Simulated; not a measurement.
# CH5NO3W: one molecule under many settings

How do the results and run time of CH5NO3W respond when the settings are drawn wide?

Program: an electronic-structure code, Gaussian basis. Level of theory: the settings change from run to run. These are calculated values, not measurements.

## Step 1: The relaxed structure

An earlier PBE0-D4 in a triple-zeta def2 set relaxation fixed the geometry. W takes a core potential in def2 sets; no spin-orbit term is included.

SMILES `C[O][W]([NH2])(=[O])=[O]`, 11 atoms, charge 0, spin multiplicity 1.

Atoms are counted from 1 here; the program's logs count them from 0.

Bond lengths: C1–O2 1.405 Å, C1–H7 1.094 Å, C1–H8 1.094 Å, C1–H9 1.092 Å, O2–W3 1.867 Å, W3–N4 1.943 Å, W3–O5 1.710 Å, W3–O6 1.710 Å, N4–H10 1.009 Å, N4–H11 1.009 Å. Angles: O2–C1–H7 110.2°, O2–C1–H8 110.7°, O2–C1–H9 108.5°, H7–C1–H8 109.2°, H7–C1–H9 109.0°, H8–C1–H9 109.1°, C1–O2–W3 139.3°, O2–W3–N4 109.9°, O2–W3–O5 109.8°, O2–W3–O6 109.2°, N4–W3–O5 108.7°, N4–W3–O6 109.2°, O5–W3–O6 110.0°, W3–N4–H10 123.2°, W3–N4–H11 123.3°, H10–N4–H11 111.4°.

As a file:

```xyz
11
charge 0, multiplicity 1
C    -2.1304    0.4065   -0.1899
O    -0.8522   -0.1760   -0.2331
W     0.9324    0.3038    0.0306
N     2.0255   -1.2920    0.2168
O     1.4950    1.2020   -1.3117
O     1.0585    1.2417    1.4543
H    -2.2782    1.0591   -1.0548
H    -2.2592    0.9888    0.7270
H    -2.8763   -0.3908   -0.2149
H     2.5852   -1.6683   -0.5334
H     2.2996   -1.6748    1.1091
```

## Step 2: LC-wPBE/def2-SVPD

Options: atoms shaken by 0.08 Å.

File in.yaml:

```yaml
crystal:
  periodic: [false, false, false]
  atoms:
    - {symbol: C, position_ang: [-2.177856, 0.374750, -0.208762]}
    - {symbol: O, position_ang: [-0.865678, -0.139414, -0.248315]}
    - {symbol: W, position_ang: [0.944915, 0.328619, 0.029066]}
    - {symbol: N, position_ang: [1.917025, -1.236804, 0.315427]}
    - {symbol: O, position_ang: [1.600082, 1.178522, -1.224786]}
    - {symbol: O, position_ang: [1.085302, 1.260367, 1.467896]}
    - {symbol: H, position_ang: [-2.089706, 1.019692, -1.087742]}
    - {symbol: H, position_ang: [-2.290784, 1.037096, 0.721374]}
    - {symbol: H, position_ang: [-2.830077, -0.330728, -0.143500]}
    - {symbol: H, position_ang: [2.667661, -1.626985, -0.619634]}
    - {symbol: H, position_ang: [2.172909, -1.597639, 1.065218]}
basis:
  gaussian: {orbitals: def2-SVPD}
hamiltonian: {xc: {name: LC-wPBE}}
```

Launch:

```bash
$ dft run in.yaml --threads 2 --pin off --events-out ev --progress --plain --max-ram 31744MiB --backend cpu
```

What it wrote:

```text
Functional definition: LC-wPBE
  name "LC-wPBE"
  cite "Vydrov & Scuseria, J. Chem. Phys. 125, 234109 (2006) doi:10.1063/1.2409292"
  cite "Heyd & Scuseria, J. Chem. Phys. 120, 7274 (2004) doi:10.1063/1.1668634"
  cite "Ernzerhof & Perdew, J. Chem. Phys. 109, 3313 (1998) doi:10.1063/1.476928"
  cite "Perdew, Burke & Ernzerhof, Phys. Rev. Lett. 77, 3865 (1996) doi:10.1103/PhysRevLett.77.3865"
  parent pbe
  parameter omega = 0.4/bohr
  exchange = pbe_x_sr(omega) + exact_x_lr(omega)
  correlation = pbe_c
1535 factors; their error is unknown
703 factors; integrals over basis functions are off by at most 1.5e-5 eV
mean field evaluation 1: about -10547.9212 eV, gradient 1.0e2 eV
mean field evaluation 2: about -10501.3217 eV, gradient 2.0e2 eV
mean field evaluation 4: about -10566.2494 eV, gradient 1.1e1 eV
mean field evaluation 8: about -10566.4531 eV, gradient 3.5e-1 eV
mean field evaluation 16: about -10566.3727 eV, gradient 5.2e-4 eV
mean field -10566.37266364 eV, -388.3070332443 hartree, gradient 2.2e-5 eV, S^2 0.000000; 0 other end points of the search recorded, 0 dependent functions left out
reference -10566.37266365 eV, -388.3070332446 hartree; 28, 28 occupied and 156, 156 virtual orbitals, 1535 factors
Total energy: -10566.37266365 eV, -388.3070332446 hartree
```

Wall time 3.7 s (2 threads of AMD EPYC 7R13, shared host).

## Step 3: MP2/ANO-RCC-VTZP

Options: coordinates scaled by 1.05, correlated electrons set to all, high accuracy, the search for lower states set to off.

File in.yaml:

```yaml
crystal:
  periodic: [false, false, false]
  atoms:
    - {symbol: C, position_ang: [-2.236874, 0.426876, -0.199391]}
    - {symbol: O, position_ang: [-0.894814, -0.184767, -0.244737]}
    - {symbol: W, position_ang: [0.978976, 0.318963, 0.032116]}
    - {symbol: N, position_ang: [2.126817, -1.356613, 0.227673]}
    - {symbol: O, position_ang: [1.569782, 1.262075, -1.377245]}
    - {symbol: O, position_ang: [1.111409, 1.303734, 1.526993]}
    - {symbol: H, position_ang: [-2.392119, 1.112081, -1.107539]}
    - {symbol: H, position_ang: [-2.372161, 1.038206, 0.763339]}
    - {symbol: H, position_ang: [-3.020076, -0.410290, -0.225669]}
    - {symbol: H, position_ang: [2.714482, -1.751705, -0.560065]}
    - {symbol: H, position_ang: [2.414568, -1.758540, 1.164535]}
basis:
  gaussian: {orbitals: ANO-RCC-VTZP}
hamiltonian: {xc: {name: HF}}
correlation: {method: mp2, electrons: all}
accuracy: high
scf: {lower_state_search: off}
output: {forces: true}
```

Launch:

```bash
$ dft run in.yaml --threads 2 --pin off --events-out ev --progress --plain --max-ram 31744MiB --backend cuda --devices 0, --max-vram 18GiB
```

What it wrote:

```text
Functional definition: HF
  name "HF"
  cite "Fock, Z. Phys. 61, 126 (1930) doi:10.1007/BF01340294"
  parent pbe
  exchange = exact_x
  correlation = 0
these checks for a lower state are left out or cut short: starts, cluster_reference, orbital_swaps, neighbouring_geometries, increment
6270 factors; integrals over basis functions are off by at most 5.8e-9 eV
mean field evaluation 1: about -447890.8169 eV, gradient 9.3e1 eV
mean field evaluation 2: about -447891.0321 eV, gradient 9.4e1 eV
mean field evaluation 4: about -447906.2001 eV, gradient 1.8e1 eV
mean field evaluation 8: about -447906.6163 eV, gradient 1.2e0 eV
mean field evaluation 16: about -447906.6219 eV, gradient 2.0e-8 eV
mean field -447906.62187519 eV, -16460.2647519005 hartree, gradient 3.4e-8 eV, S^2 0.000000; 0 other end points of the search recorded, 0 dependent functions left out
reference -447906.62187519 eV, -16460.2647519005 hartree; 58, 58 occupied and 266, 266 virtual orbitals, 6270 factors
second order -86.88731206 eV of doubles, -0.00000000 eV of singles
the calculation of the forces begins
Total energy: -447993.50918725 eV, -16463.4578017243 hartree
Relativity: scalar
Atom 0 at    -2.236874     0.426876    -0.199391 Å, force     0.089668     0.185561     0.039577 eV/Å
Atom 1 at    -0.894814    -0.184767    -0.244737 Å, force     1.019221     1.354760     0.413079 eV/Å
Atom 2 at     0.978976     0.318963     0.032116 Å, force     0.037732     0.733811     0.087642 eV/Å
Atom 3 at     2.126817    -1.356613     0.227673 Å, force    -0.169194     0.977737    -0.037569 eV/Å
Atom 4 at     1.569782     1.262075    -1.377245 Å, force    -1.272232    -1.998417     3.286746 eV/Å
Atom 5 at     1.111409     1.303734     1.526993 Å, force    -0.192847    -2.089544    -3.467245 eV/Å
Atom 6 at    -2.392119     1.112081    -1.107539 Å, force     0.396678    -1.106265     1.402665 eV/Å
Atom 7 at    -2.372161     1.038206     0.763339 Å, force     0.364590    -0.991243    -1.480147 eV/Å
Atom 8 at    -3.020076    -0.410290    -0.225669 Å, force     1.401555     1.219891     0.038700 eV/Å
Atom 9 at     2.714482    -1.751705    -0.560065 Å, force    -1.112981     0.849599     1.454391 eV/Å
Atom 10 at     2.414568    -1.758540     1.164535 Å, force    -0.562190     0.864110    -1.737839 eV/Å
Dipole moment:    -0.221492    -0.499898     0.047614 e Å
Checks for a lower state left out: starts, cluster_reference, orbital_swaps, neighbouring_geometries, increment
```

It took 2.1 min on 1 × H100 (card shared with other runs) with 2 threads of AMD EPYC 7R13, shared host; peak host memory 3.7 GiB.

Largest force 4.053 eV/Å, dipole 2.64 D.

## Step 4: PBE0-DH/def2-SVPD

This run has high accuracy.

File in.yaml:

```yaml
crystal:
  periodic: [false, false, false]
  atoms:
    - {symbol: C, position_ang: [-2.130356, 0.406548, -0.189896]}
    - {symbol: O, position_ang: [-0.852204, -0.175968, -0.233083]}
    - {symbol: W, position_ang: [0.932358, 0.303774, 0.030586]}
    - {symbol: N, position_ang: [2.025540, -1.292012, 0.216831]}
    - {symbol: O, position_ang: [1.495030, 1.201976, -1.311662]}
    - {symbol: O, position_ang: [1.058485, 1.241652, 1.454279]}
    - {symbol: H, position_ang: [-2.278208, 1.059125, -1.054799]}
    - {symbol: H, position_ang: [-2.259201, 0.988768, 0.726990]}
    - {symbol: H, position_ang: [-2.876262, -0.390752, -0.214923]}
    - {symbol: H, position_ang: [2.585221, -1.668290, -0.533395]}
    - {symbol: H, position_ang: [2.299589, -1.674800, 1.109081]}
basis:
  gaussian: {orbitals: def2-SVPD}
hamiltonian: {xc: {name: PBE0-DH}}
accuracy: high
output: {forces: true}
```

Launch:

```bash
$ dft run in.yaml --threads 2 --pin off --events-out ev --progress --plain --max-ram 31744MiB --backend cpu
```

What it wrote:

```text
Functional definition: PBE0-DH
  name "PBE0-DH"
  cite "Brémond & Adamo, J. Chem. Phys. 135, 024106 (2011) doi:10.1063/1.3604569"
  cite "Perdew, Burke & Ernzerhof, Phys. Rev. Lett. 77, 3865 (1996) doi:10.1103/PhysRevLett.77.3865"
  parameter a = 1/2
  parameter c = 1/8
  exchange = (1 - a)*pbe_x + a*exact_x
  correlation = (1 - c)*pbe_c + c*(mp2_os + mp2_ss)
3763 factors; integrals over basis functions are off by at most 3.2e-9 eV
mean field evaluation 1: about -10537.6016 eV, gradient 9.7e1 eV
mean field evaluation 2: about -10537.9563 eV, gradient 9.7e1 eV
mean field evaluation 4: about -10553.2312 eV, gradient 3.2e1 eV
mean field evaluation 8: about -10555.2739 eV, gradient 7.0e-1 eV
mean field evaluation 16: about -10555.3156 eV, gradient 1.8e-3 eV
mean field evaluation 32: about -10555.3156 eV, gradient 1.8e-8 eV
mean field -10555.31561142 eV, -387.9006940698 hartree, gradient 1.8e-8 eV, S^2 0.000000; 0 other end points of the search recorded, 0 dependent functions left out
5 core orbitals not correlated: weight in the atoms' cores, before any rotation towards them, 1.000 or more for the frozen orbitals, at most 0.000 for the correlated occupied ones
reference -10555.31561417 eV, -387.9006941708 hartree; 23, 23 occupied and 156, 156 virtual orbitals, 3763 factors
second order -46.45850089 eV of doubles, -0.00000000 eV of singles
the calculation of the forces begins
Total energy: -10561.12292678 eV, -388.1141089729 hartree
Atom 0 at    -2.130356     0.406548    -0.189896 Å, force     0.196768    -0.137931    -0.023157 eV/Å
Atom 1 at    -0.852204    -0.175968    -0.233083 Å, force    -0.303755     0.113784    -0.006793 eV/Å
Atom 2 at     0.932358     0.303774     0.030586 Å, force     0.017031    -0.252181    -0.005775 eV/Å
Atom 3 at     2.025540    -1.292012     0.216831 Å, force     0.016837     0.095129     0.003647 eV/Å
Atom 4 at     1.495030     1.201976    -1.311662 Å, force     0.075789     0.116152    -0.097584 eV/Å
Atom 5 at     1.058485     1.241652     1.454279 Å, force     0.037546     0.122709     0.115298 eV/Å
Atom 6 at    -2.278208     1.059125    -1.054799 Å, force    -0.006355     0.057584    -0.083592 eV/Å
Atom 7 at    -2.259201     0.988768     0.726990 Å, force     0.000007     0.052466     0.093385 eV/Å
Atom 8 at    -2.876262    -0.390752    -0.214923 Å, force    -0.074400    -0.077200    -0.000316 eV/Å
Atom 9 at     2.585221    -1.668290    -0.533395 Å, force     0.033587    -0.045162    -0.068631 eV/Å
Atom 10 at     2.299589    -1.674800     1.109081 Å, force     0.006946    -0.045350     0.073519 eV/Å
Dipole moment:    -0.267013    -0.683577     0.037732 e Å
```

Wall time 57 s (2 threads of AMD EPYC 7R13, shared host); peak memory 1.2 GiB.

Largest force 0.324 eV/Å, dipole 3.53 D.

## Step 5: wB97X-V/ANO-RCC-VTZP

Options: multiplicity 3, high accuracy.

Edit in.yaml of step 4 so:

```diff
@@ -15,4 +15,5 @@
 basis:
-  gaussian: {orbitals: def2-SVPD}
-hamiltonian: {xc: {name: PBE0-DH}}
+  gaussian: {orbitals: ANO-RCC-VTZP}
+magnetization: {spin_polarized: true, initial_magnetization: 2}
+hamiltonian: {xc: {name: wB97X-V}}
 accuracy: high
```

Launch:

```bash
$ dft run in.yaml --threads 2 --pin off --events-out ev --progress --plain --max-ram 31744MiB --backend cuda --devices 0, --max-vram 18GiB
```

What it wrote:

```text
Functional definition: wB97X-V
  name "wB97X-V"
  cite "Mardirossian & Head-Gordon, Phys. Chem. Chem. Phys. 16, 9904 (2014) doi:10.1039/C3CP54374A"
  cite "Becke, J. Chem. Phys. 107, 8554 (1997) doi:10.1063/1.475007"
  cite "Vydrov & Van Voorhis, J. Chem. Phys. 133, 244103 (2010) doi:10.1063/1.3521275"
  parameter omega = 0.3/bohr
  parameter cx = 0.167
  parameter cx1 = 0.603
  parameter cx2 = 1.194
  parameter css0 = 0.556
  parameter css1 = -0.257
  parameter cos0 = 1.219
  parameter cos1 = -1.850
  parameter b = 6.0
  parameter c = 0.01
  exchange = spin_sum(e_x_unif_sr(omega)*poly(b97_u_x, 1 - cx, cx1, cx2)) + cx*exact_x_sr(omega) + exact_x_lr(omega)
  correlation = spin_sum(e_c_pw_same_spin*poly(b97_u_same, css0, css1))
      + integral(e_c_pw_opposite_spin*poly(b97_u_opposite, cos0, cos1)) + vv10(b, c)
6260 factors; integrals over basis functions are off by at most 5.7e-9 eV
731 factors; integrals over basis functions are off by at most 1.7e-9 eV
mean field evaluation 1: about -448078.3924 eV, gradient 7.1e1 eV
mean field evaluation 2: about -448013.6835 eV, gradient 1.7e2 eV
mean field evaluation 4: about -448094.1310 eV, gradient 7.3e0 eV
mean field evaluation 8: about -448094.5005 eV, gradient 1.1e0 eV
mean field evaluation 16: about -448094.7925 eV, gradient 2.9e-1 eV
mean field evaluation 32: about -448094.8513 eV, gradient 7.9e-6 eV
mean field evaluation 64: about -448094.4254 eV, gradient 8.6e0 eV
mean field evaluation 96: about -448095.0662 eV, gradient 1.7e0 eV
mean field -448095.25147693 eV, -16467.1967619070 hartree, gradient 2.4e-8 eV, S^2 2.046346; 12 other end points of the search recorded, 0 dependent functions left out
the calculation of the forces begins
reference -448095.25147659 eV, -16467.1967618944 hartree; 59, 57 occupied and 265, 267 virtual orbitals, 6260 factors
Total energy: -448095.25147659 eV, -16467.1967618944 hartree
Relativity: scalar
Atom 0 at    -2.130356     0.406548    -0.189896 Å, force    -0.153712     0.031944     0.111913 eV/Å
Atom 1 at    -0.852204    -0.175968    -0.233083 Å, force    -0.076374    -0.406641    -0.332473 eV/Å
Atom 2 at     0.932358     0.303774     0.030586 Å, force    -2.551291    -6.244408    -0.353186 eV/Å
Atom 3 at     2.025540    -1.292012     0.216831 Å, force    -0.153095     0.430989     0.204149 eV/Å
Atom 4 at     1.495030     1.201976    -1.311662 Å, force     1.783628     3.178989    -3.162040 eV/Å
Atom 5 at     1.058485     1.241652     1.454279 Å, force     1.102747     3.270565     3.520113 eV/Å
Atom 6 at    -2.278208     1.059125    -1.054799 Å, force    -0.008867     0.009376    -0.009460 eV/Å
Atom 7 at    -2.259201     0.988768     0.726990 Å, force    -0.042301     0.035954     0.018886 eV/Å
Atom 8 at    -2.876262    -0.390752    -0.214923 Å, force    -0.023818     0.015926     0.003180 eV/Å
Atom 9 at     2.585221    -1.668290    -0.533395 Å, force     0.139789    -0.048388    -0.015579 eV/Å
Atom 10 at     2.299589    -1.674800     1.109081 Å, force    -0.016706    -0.274306     0.014495 eV/Å
Dipole moment:    -0.194828    -0.337999     0.019199 e Å
```

Run time: 3 min. Hardware: 1 × H100 (card shared with other runs) with 2 threads of AMD EPYC 7R13, shared host; peak host memory 2.6 GiB.

Largest force 6.755 eV/Å, dipole 1.88 D, ⟨S²⟩ 2.046.

(Part 1 of 2 ends here.)
